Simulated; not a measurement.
# Fe: a trial structure relaxed, part 2 of 2

Where does Fe go from the start given, structure listed in a database for this formula (Fmmm, No. 69)?

DFT r2SCAN, scalar-relativistic, plane waves, PAW. Earlier steps stand in the parts before.

## 4. Relaxing cell and atoms

Input file input.yaml:

```yaml
crystal:
  lattice:
    - [-1.426073866, 1.426073866, 1.4528265669]
    - [1.426073866, -1.426073866, 1.4528265669]
    - [1.426073866, 1.426073866, -1.4528265669]
  atoms:
    - { symbol: Fe, position: [0.0, 0.0, 0.0], spin: 3.12 }
basis:
  ecutwfc: 500
kpoints:
  mp_grid: { grid: [26, 26, 26] }
hamiltonian:
  xc: r2scan
scf:
  occupations: { method: gaussian, width: 0.1 }
output:
  forces: true
  stress: true
  eigenvalues: true
  populations: true
magnetization:
  spin_polarized: true
relax:
  adjacent_minimum: "off"
  f_tol: 0.01
  max_steps: 80
  cell: { stress_tol: 0.05 }
```

What it wrote, cut to the lines that bear on the results:

```text
Warning: RAYON_NUM_THREADS=1 ignored (pool sized by the plan → 1); use --threads N
[...]
Pseudopotentials: kind: paw
Pseudopotential: Fe, paw, valence charge 16, recommended cutoff 500 eV (meta_gga), Fe.paw
Functional definition: r2SCAN
[...]
Crystal: 1 atoms, lattice volume = 11.818 Å³
Basis set: ecut = 500 eV, 321 PW (Γ), exchange–correlation on 80×80×80 points (64 copies of the dense FFT grid, shifted against one another)
Bands: 14, of which v1, the nominal top of the filled ones, is band 8 counted from 1 (7 counted from 0)
Symmetry: 16 space group operations
Space group: I4/mmm (ITA 139), of the structure as read, at distance tolerance 2.3e-5 Å
Magnetic group: BNS 139.531 (UNI 1191), of the structure as read, at distance tolerance 2.3e-5 Å
k-points: 1330 of 17576
[...]
Starting moments: Σ|m| = 3.12 μB on 1 of 1 site
[...]
        0.031259       0.000000       0.000000
        0.000000       0.031259       0.000000
        0.000000       0.000000      -0.002229
  P = ⅓ Tr σ = 0.0201 GPa (0.201 kbar)
--- Band table (eV; the first three rows and the last of 2660) ---
  k-point 0 ↑: bands = ["-74.4001", "-38.8711", "-38.8711", "-38.8708", "9.1633", "14.6883", "14.6883", "14.6900", "15.8896", "15.8916", "42.6664", "42.6754", "42.6754", "48.0451"]
[...]
--- Relaxed structure (4 steps of the walk, 4 accepted, 1 SCFs on fresh bases) ---
  F+E_penalty+E_count = -4485.89377608 eV   max|allowed force component| = 0.000e0 eV/Å   (the final SCF, on the basis selected at the relaxed cell)
  cell:  # Å, volume = 11.7614 Å³
    - [-1.4324353251921744, 1.4324353251921744, 1.433013292838627]
    - [1.4324353251921744, -1.4324353251921744, 1.433013292838627]
    - [1.4324353251921744, 1.4324353251921744, -1.433013292838627]
  atoms:
    - { symbol: Fe, position: [0.0, 0.0, 0.0] }
--- Löwdin populations: 1 site ---
  site symbol       q [e]    m [muB]
     0     Fe     15.7344     2.7990
  spilling = 0.016602 (of n_electrons = 16.000000)
```

It took 4.5 min on 1 thread of an x86-64 CPU, shared host; peak memory 0.88 GiB.

The steps of the relaxation:

| step | E - E(step 1) (eV/cell) | largest force component (eV/Å) | pressure (GPa) | volume (Å³) |
| --- | --- | --- | --- | --- |
| 1 | 0.0000 | 0.0000 | -0.64 | 11.82 |
| 2 | -0.0005 | 0.0000 | -0.34 | 11.79 |
| 3 | -0.0008 | 0.0000 | -0.02 | 11.76 |
| 4 | -0.0008 | 0.0000 | 0.03 | 11.76 |
| 5 | -0.0008 | 0.0000 | 0.02 | 11.76 |

Step 1 is the start. Step 5 repeats the geometry before it on a plane-wave basis chosen anew for that cell, so its energy need not be comparable with the rows above.

Lengths and angles in the start's conventional setting:

|  | before | after | change |
| --- | --- | --- | --- |
| a (Å) | 2.852 | 2.865 | +0.4 % |
| b (Å) | 2.852 | 2.865 | +0.4 % |
| c (Å) | 2.906 | 2.866 | -1.4 % |
| volume (Å³/atom) | 11.82 | 11.76 | -0.5 % |
| shortest distance (Å) | 2.486 | 2.481 | -0.2 % |
| space group (0.01 Å) | I4/mmm | Im-3m | changed |

Forces and stress were held to the start's 16 operations: a distortion of lower symmetry was not tested.

By site:

| atom | moment in the atom's sphere (μB) | Löwdin electrons |
| --- | --- | --- |
| Fe1 | 2.80 | 15.73 |

The Löwdin counts miss 0.27 of the 16 electrons, which the atomic orbitals do not span, so they are no charges.

## 5. Results

This closing draws on all 2 parts. Changes of volume or cell count from the first structure of part 1.

| quantity | value |
| --- | --- |
| cell (conventional) | a = 2.865 Å, b = 2.865 Å, c = 2.865 Å, α = 90.00°, β = 90.00°, γ = 90.00° |
| space group | Im-3m (No. 229) |
| volume | 11.76 Å³/atom |
| gap on the mesh | none (metal) |
| largest moment | 2.80 μB |

**Reading.** The structure ended in another space group than at the start: Fmmm to Im-3m. Other magnetic orders or occupations could lie lower; they were not searched in full.
